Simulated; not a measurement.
# AsH2Se (quartet): wB97M-V, HSE06 over a scan of the distance As1–Se2, cc-pVDZ

Aim: run AsH2Se (quartet) with these functionals over a scan of the distance As1–Se2, and hold them against the top wave-function level at the same points.

Method: cc-pVDZ, all electrons in the functionals; program: unnamed code, Gaussian basis.

Plan: wB97M-V, HSE06, at 2.145 Å; 2.443 Å; 2.695 Å; 2.891 Å; 3.286 Å; 3.803 Å; 4.377 Å; 5.024 Å; 5.783 Å; 7.369 Å; 9.267 Å (not every functional at every point).

30 further runs of the same task are left out: 27 that didn't finish, 3 set aside as unsound or not needed.

**1. The system**

The geometry derives from a PBE0/def2-TZVP stationary point (not a proven minimum). One bond is set to the value named and the two fragments are kept rigid. No spin-orbit coupling is included. The filled d shell of As, Se may be among the frozen orbitals whatever the setting's name suggests; the logs give the count.

4 atoms, charge 0, spin multiplicity 4.

Atoms are counted from 1 here; the program's logs count them from 0.

Bond lengths: As1–Se2 2.695 Å, As1–H3 1.517 Å, As1–H4 1.551 Å. Angles: Se2–As1–H3 92.7°, Se2–As1–H4 172.6°, H3–As1–H4 94.7°.

No dispersion term is added; wB97M-V holds VV10 nonlocal correlation. HSE06 is the plane-wave form.

The geometry shown and the zero of energy belong to the point 2.695 Å. The yardstick, UCCSDT(Q), and other wave-function levels (R restricted, U unrestricted, valence and pair active spaces) come from earlier runs.

**2. wB97M-V, 2.145 Å**

Input file in.yaml:

```yaml
crystal:
  periodic: [false, false, false]
  atoms:
    - {symbol: As, position_ang: [0.000013, -0.021101, 1.075831]}
    - {symbol: Se, position_ang: [-0.000007, 0.004017, -1.069022]}
    - {symbol: H, position_ang: [-0.000054, 1.492992, 1.165885]}
    - {symbol: H, position_ang: [-0.000368, -0.239166, 2.611145]}
basis:
  gaussian: {orbitals: cc-pVDZ}
magnetization: {spin_polarized: true, initial_magnetization: 3}
hamiltonian: {xc: {name: wB97M-V}}
output: {forces: true, orbitals: {seedname: orbitals}}
```

The run is started by

```bash
$ dft run in.yaml --threads 1 --pin off --events-out ev --progress --plain --max-ram 2393MiB
```

The program printed, cut to the lines that bear on the results:

```text
Functional definition: wB97M-V
  name "wB97M-V"
  cite "Mardirossian & Head-Gordon, J. Chem. Phys. 144, 214110 (2016) doi:10.1063/1.4952647"
  cite "Becke, J. Chem. Phys. 107, 8554 (1997) doi:10.1063/1.475007"
  cite "Vydrov & Van Voorhis, J. Chem. Phys. 133, 244103 (2010) doi:10.1063/1.3521275"
  # Of w^i u^j: cxij and so on, Table III.
[...]
  gx(w, u) = 1 - cx + cx01*u + cx10*w
  gss(w, u) = css00 + css04*u^4 + css10*w + css20*w^2 + css43*w^4*u^3
  gos(w, u) = cos00 + cos10*w + (cos20 + cos21*u)*w^2 + (cos60 + cos61*u)*w^6
[...]
      + integral(e_c_pw_mod_opposite_spin*gos(b97_w_opposite, b97_u_opposite)) + vv10(b, c)
741 factors; integrals over basis functions are off by at most 1.2e-3 eV
181 factors; integrals over basis functions are off by at most 4.0e-6 eV
[...]
mean field -126210.74795766 eV, -4638.1594387266 hartree, gradient 2.2e-5 eV, S^2 3.758683; 2 other end points of the search recorded, 0 dependent functions left out
[...]
reference -126210.74798761 eV, -4638.1594398273 hartree; 36, 33 occupied and 28, 31 virtual orbitals, 741 factors
Total energy: -126210.74798761 eV, -4638.1594398273 hartree
Atom 0 at     0.000013    -0.021101     1.075831 Å, force    -0.000399    -0.517309     4.379885 eV/Å
Atom 1 at    -0.000007     0.004017    -1.069022 Å, force     0.000292     0.345522    -5.752140 eV/Å
Atom 2 at    -0.000054     1.492992     1.165885 Å, force    -0.000022     0.062587    -0.071631 eV/Å
Atom 3 at    -0.000368    -0.239166     2.611145 Å, force     0.000129     0.109200     1.443885 eV/Å
Dipole moment:     0.000009     0.054226     0.007622 e Å
```

It took 24 s on 1 thread of Arm Neoverse V2, shared host.

From the report: ⟨S²⟩ of the determinant 3.759 (pure quartet: 3.75).

**3. wB97M-V, 2.443 Å**

Input file in.yaml:

```yaml
crystal:
  periodic: [false, false, false]
  atoms:
    - {symbol: As, position_ang: [0.000118, -0.331159, 0.204366]}
    - {symbol: Se, position_ang: [0.000095, -0.302551, -2.238466]}
    - {symbol: H, position_ang: [0.000051, 1.182934, 0.294420]}
    - {symbol: H, position_ang: [-0.000263, -0.549224, 1.739680]}
basis:
  gaussian: {orbitals: cc-pVDZ}
magnetization: {spin_polarized: true, initial_magnetization: 3}
hamiltonian: {xc: {name: wB97M-V}}
output: {forces: true, orbitals: {seedname: orbitals}}
```

The command is unchanged.

The program printed:

```text
Functional definition: wB97M-V
  name "wB97M-V"
  cite "Mardirossian & Head-Gordon, J. Chem. Phys. 144, 214110 (2016) doi:10.1063/1.4952647"
  cite "Becke, J. Chem. Phys. 107, 8554 (1997) doi:10.1063/1.475007"
  cite "Vydrov & Van Voorhis, J. Chem. Phys. 133, 244103 (2010) doi:10.1063/1.3521275"
  # Of w^i u^j: cxij and so on, Table III.
  parameter omega = 0.3/bohr
  parameter cx = 0.15
  parameter cx01 = 1.007
  parameter cx10 = 0.259
  parameter css00 = 0.443
  parameter css04 = -1.437
  parameter css10 = -4.535
  parameter css20 = -3.390
  parameter css43 = 4.278
  parameter cos00 = 1.000
  parameter cos10 = 1.358
  parameter cos20 = 2.924
  parameter cos21 = -8.812
  parameter cos60 = -1.390
  parameter cos61 = 9.142
  parameter b = 6.0
  parameter c = 0.01
  gx(w, u) = 1 - cx + cx01*u + cx10*w
  gss(w, u) = css00 + css04*u^4 + css10*w + css20*w^2 + css43*w^4*u^3
  gos(w, u) = cos00 + cos10*w + (cos20 + cos21*u)*w^2 + (cos60 + cos61*u)*w^6
  exchange = spin_sum(e_x_unif_sr(omega)*gx(b97_w, b97_u_x)) + cx*exact_x_sr(omega) + exact_x_lr(omega)
  correlation = spin_sum(e_c_pw_mod_same_spin*gss(b97_w, b97_u_same))
      + integral(e_c_pw_mod_opposite_spin*gos(b97_w_opposite, b97_u_opposite)) + vv10(b, c)
741 factors; integrals over basis functions are off by at most 1.2e-3 eV
185 factors; integrals over basis functions are off by at most 5.1e-6 eV
mean field evaluation 1: about -126211.3487 eV, gradient 4.2e0 eV
mean field evaluation 2: about -126211.5883 eV, gradient 1.6e0 eV
mean field evaluation 4: about -126211.6562 eV, gradient 3.7e-1 eV
mean field evaluation 8: about -126211.6810 eV, gradient 8.5e-2 eV
mean field evaluation 16: about -126211.6815 eV, gradient 6.0e-4 eV
mean field -126211.68146951 eV, -4638.1937446542 hartree, gradient 6.0e-6 eV, S^2 3.760902; 2 other end points of the search recorded, 0 dependent functions left out
the calculation of the forces begins
reference -126211.68150014 eV, -4638.1937457797 hartree; 36, 33 occupied and 28, 31 virtual orbitals, 741 factors
Total energy: -126211.68150014 eV, -4638.1937457797 hartree
Atom 0 at     0.000118    -0.331159     0.204366 Å, force    -0.000507    -0.098574     0.993270 eV/Å
Atom 1 at     0.000095    -0.302551    -2.238466 Å, force     0.000219     0.093948    -1.395454 eV/Å
Atom 2 at     0.000051     1.182934     0.294420 Å, force     0.000029    -0.005713    -0.049947 eV/Å
Atom 3 at    -0.000263    -0.549224     1.739680 Å, force     0.000258     0.010340     0.452131 eV/Å
Dipole moment:    -0.000003     0.033600     0.179981 e Å
```

It took 29 s on 1 thread of Arm Neoverse V2, shared host.

From the report: ⟨S²⟩ of the determinant 3.761 (pure quartet: 3.75).

**4. wB97M-V, 2.695 Å**

Input file in.yaml:

```yaml
crystal:
  periodic: [false, false, false]
  atoms:
    - {symbol: As, position_ang: [0.000118, -0.331897, 0.267372]}
    - {symbol: Se, position_ang: [0.000093, -0.300338, -2.427485]}
    - {symbol: H, position_ang: [0.000051, 1.182196, 0.357426]}
    - {symbol: H, position_ang: [-0.000263, -0.549962, 1.802686]}
basis:
  gaussian: {orbitals: cc-pVDZ}
magnetization: {spin_polarized: true, initial_magnetization: 3}
hamiltonian: {xc: {name: wB97M-V}}
output: {forces: true, orbitals: {seedname: orbitals}}
```

The command is unchanged.

The program printed:

```text
Functional definition: wB97M-V
  name "wB97M-V"
  cite "Mardirossian & Head-Gordon, J. Chem. Phys. 144, 214110 (2016) doi:10.1063/1.4952647"
  cite "Becke, J. Chem. Phys. 107, 8554 (1997) doi:10.1063/1.475007"
  cite "Vydrov & Van Voorhis, J. Chem. Phys. 133, 244103 (2010) doi:10.1063/1.3521275"
  # Of w^i u^j: cxij and so on, Table III.
  parameter omega = 0.3/bohr
  parameter cx = 0.15
  parameter cx01 = 1.007
  parameter cx10 = 0.259
  parameter css00 = 0.443
  parameter css04 = -1.437
  parameter css10 = -4.535
  parameter css20 = -3.390
  parameter css43 = 4.278
  parameter cos00 = 1.000
  parameter cos10 = 1.358
  parameter cos20 = 2.924
  parameter cos21 = -8.812
  parameter cos60 = -1.390
  parameter cos61 = 9.142
  parameter b = 6.0
  parameter c = 0.01
  gx(w, u) = 1 - cx + cx01*u + cx10*w
  gss(w, u) = css00 + css04*u^4 + css10*w + css20*w^2 + css43*w^4*u^3
  gos(w, u) = cos00 + cos10*w + (cos20 + cos21*u)*w^2 + (cos60 + cos61*u)*w^6
  exchange = spin_sum(e_x_unif_sr(omega)*gx(b97_w, b97_u_x)) + cx*exact_x_sr(omega) + exact_x_lr(omega)
  correlation = spin_sum(e_c_pw_mod_same_spin*gss(b97_w, b97_u_same))
      + integral(e_c_pw_mod_opposite_spin*gos(b97_w_opposite, b97_u_opposite)) + vv10(b, c)
744 factors; integrals over basis functions are off by at most 1.2e-3 eV
186 factors; integrals over basis functions are off by at most 5.9e-6 eV
mean field evaluation 1: about -126211.5021 eV, gradient 4.2e0 eV
mean field evaluation 2: about -126211.7533 eV, gradient 1.7e0 eV
mean field evaluation 4: about -126211.8465 eV, gradient 4.9e-1 eV
mean field evaluation 8: about -126211.8813 eV, gradient 8.3e-2 eV
mean field evaluation 16: about -126211.8817 eV, gradient 4.9e-4 eV
mean field evaluation 32: about -126211.8318 eV, gradient 4.8e-1 eV
mean field -126211.88166434 eV, -4638.2011016784 hartree, gradient 6.4e-6 eV, S^2 3.760228; 4 other end points of the search recorded, 0 dependent functions left out
the calculation of the forces begins
reference -126211.88169559 eV, -4638.2011028270 hartree; 36, 33 occupied and 28, 31 virtual orbitals, 744 factors
Total energy: -126211.88169559 eV, -4638.2011028270 hartree
Atom 0 at     0.000118    -0.331897     0.267372 Å, force    -0.000424    -0.104023     0.444502 eV/Å
Atom 1 at     0.000093    -0.300338    -2.427485 Å, force     0.000140     0.017432    -0.412850 eV/Å
Atom 2 at     0.000051     1.182196     0.357426 Å, force     0.000019     0.033205     0.025462 eV/Å
Atom 3 at    -0.000263    -0.549962     1.802686 Å, force     0.000265     0.053386    -0.057115 eV/Å
Dipole moment:    -0.000012     0.035580     0.245511 e Å
```

Run time: 34 s. Hardware: 1 thread of Arm Neoverse V2, shared host; peak memory 0.35 GiB.

From the report: ⟨S²⟩ of the determinant 3.760 (pure quartet: 3.75).

**5. wB97M-V, 2.891 Å**

Input file in.yaml:

```yaml
crystal:
  periodic: [false, false, false]
  atoms:
    - {symbol: As, position_ang: [0.000119, -0.332470, 0.316358]}
    - {symbol: Se, position_ang: [0.000092, -0.298617, -2.574443]}
    - {symbol: H, position_ang: [0.000052, 1.181623, 0.406412]}
    - {symbol: H, position_ang: [-0.000262, -0.550535, 1.851672]}
basis:
  gaussian: {orbitals: cc-pVDZ}
magnetization: {spin_polarized: true, initial_magnetization: 3}
hamiltonian: {xc: {name: wB97M-V}}
output: {forces: true, orbitals: {seedname: orbitals}}
```

Launched as before.

The program printed:

```text
Functional definition: wB97M-V
  name "wB97M-V"
  cite "Mardirossian & Head-Gordon, J. Chem. Phys. 144, 214110 (2016) doi:10.1063/1.4952647"
  cite "Becke, J. Chem. Phys. 107, 8554 (1997) doi:10.1063/1.475007"
  cite "Vydrov & Van Voorhis, J. Chem. Phys. 133, 244103 (2010) doi:10.1063/1.3521275"
  # Of w^i u^j: cxij and so on, Table III.
  parameter omega = 0.3/bohr
  parameter cx = 0.15
  parameter cx01 = 1.007
  parameter cx10 = 0.259
  parameter css00 = 0.443
  parameter css04 = -1.437
  parameter css10 = -4.535
  parameter css20 = -3.390
  parameter css43 = 4.278
  parameter cos00 = 1.000
  parameter cos10 = 1.358
  parameter cos20 = 2.924
  parameter cos21 = -8.812
  parameter cos60 = -1.390
  parameter cos61 = 9.142
  parameter b = 6.0
  parameter c = 0.01
  gx(w, u) = 1 - cx + cx01*u + cx10*w
  gss(w, u) = css00 + css04*u^4 + css10*w + css20*w^2 + css43*w^4*u^3
  gos(w, u) = cos00 + cos10*w + (cos20 + cos21*u)*w^2 + (cos60 + cos61*u)*w^6
  exchange = spin_sum(e_x_unif_sr(omega)*gx(b97_w, b97_u_x)) + cx*exact_x_sr(omega) + exact_x_lr(omega)
  correlation = spin_sum(e_c_pw_mod_same_spin*gss(b97_w, b97_u_same))
      + integral(e_c_pw_mod_opposite_spin*gos(b97_w_opposite, b97_u_opposite)) + vv10(b, c)
744 factors; integrals over basis functions are off by at most 1.2e-3 eV
186 factors; integrals over basis functions are off by at most 6.3e-6 eV
mean field evaluation 1: about -126211.4833 eV, gradient 4.4e0 eV
mean field evaluation 2: about -126211.7728 eV, gradient 2.0e0 eV
mean field evaluation 4: about -126211.8995 eV, gradient 5.5e-1 eV
mean field evaluation 8: about -126211.9377 eV, gradient 7.1e-2 eV
mean field evaluation 16: about -126211.9379 eV, gradient 1.2e-4 eV
mean field evaluation 32: about -126211.9067 eV, gradient 1.3e-1 eV
mean field -126211.93791769 eV, -4638.2031689511 hartree, gradient 1.5e-7 eV, S^2 3.758399; 4 other end points of the search recorded, 0 dependent functions left out
the calculation of the forces begins
reference -126211.93794947 eV, -4638.2031701187 hartree; 36, 33 occupied and 28, 31 virtual orbitals, 744 factors
Total energy: -126211.93794947 eV, -4638.2031701187 hartree
Atom 0 at     0.000119    -0.332470     0.316358 Å, force    -0.000335    -0.178570     0.371101 eV/Å
Atom 1 at     0.000092    -0.298617    -2.574443 Å, force     0.000093    -0.001010    -0.194392 eV/Å
Atom 2 at     0.000052     1.181623     0.406412 Å, force     0.000002     0.072806     0.081663 eV/Å
Atom 3 at    -0.000262    -0.550535     1.851672 Å, force     0.000239     0.106774    -0.258372 eV/Å
Dipole moment:    -0.000017     0.040229     0.240019 e Å
```

Run time: 49 s. Hardware: 1 thread of Arm Neoverse V2, shared host; peak memory 0.35 GiB.

From the report: ⟨S²⟩ of the determinant 3.758 (pure quartet: 3.75).

From 2.695 Å: -0.056 eV.

**6. wB97M-V, 3.286 Å**

Input file in.yaml:

```yaml
crystal:
  periodic: [false, false, false]
  atoms:
    - {symbol: As, position_ang: [0.000120, -0.333627, 0.415102]}
    - {symbol: Se, position_ang: [0.000089, -0.295148, -2.870673]}
    - {symbol: H, position_ang: [0.000053, 1.180466, 0.505156]}
    - {symbol: H, position_ang: [-0.000261, -0.551692, 1.950416]}
basis:
  gaussian: {orbitals: cc-pVDZ}
magnetization: {spin_polarized: true, initial_magnetization: 3}
hamiltonian: {xc: {name: wB97M-V}}
output: {orbitals: {seedname: orbitals}}
```

Same command.

The program printed, cut to the lines that bear on the results:

```text
Functional definition: wB97M-V
  name "wB97M-V"
  cite "Mardirossian & Head-Gordon, J. Chem. Phys. 144, 214110 (2016) doi:10.1063/1.4952647"
  cite "Becke, J. Chem. Phys. 107, 8554 (1997) doi:10.1063/1.475007"
  cite "Vydrov & Van Voorhis, J. Chem. Phys. 133, 244103 (2010) doi:10.1063/1.3521275"
  # Of w^i u^j: cxij and so on, Table III.
[...]
  gx(w, u) = 1 - cx + cx01*u + cx10*w
[...]
744 factors; integrals over basis functions are off by at most 1.2e-3 eV
186 factors; integrals over basis functions are off by at most 7.0e-6 eV
[...]
mean field -126211.97324615 eV, -4638.2044672478 hartree, gradient 7.1e-6 eV, S^2 3.755787; 4 other end points of the search recorded, 0 dependent functions left out
reference -126211.97327903 eV, -4638.2044684564 hartree; 36, 33 occupied and 28, 31 virtual orbitals, 744 factors
Total energy: -126211.97327903 eV, -4638.2044684564 hartree
```

Run time: 54 s. Hardware: 1 thread of Arm Neoverse V2, shared host; peak memory 0.35 GiB.

From the report: ⟨S²⟩ of the determinant 3.756 (pure quartet: 3.75).

From 2.695 Å: -0.092 eV.

(Part 1 of 3 ends here.)
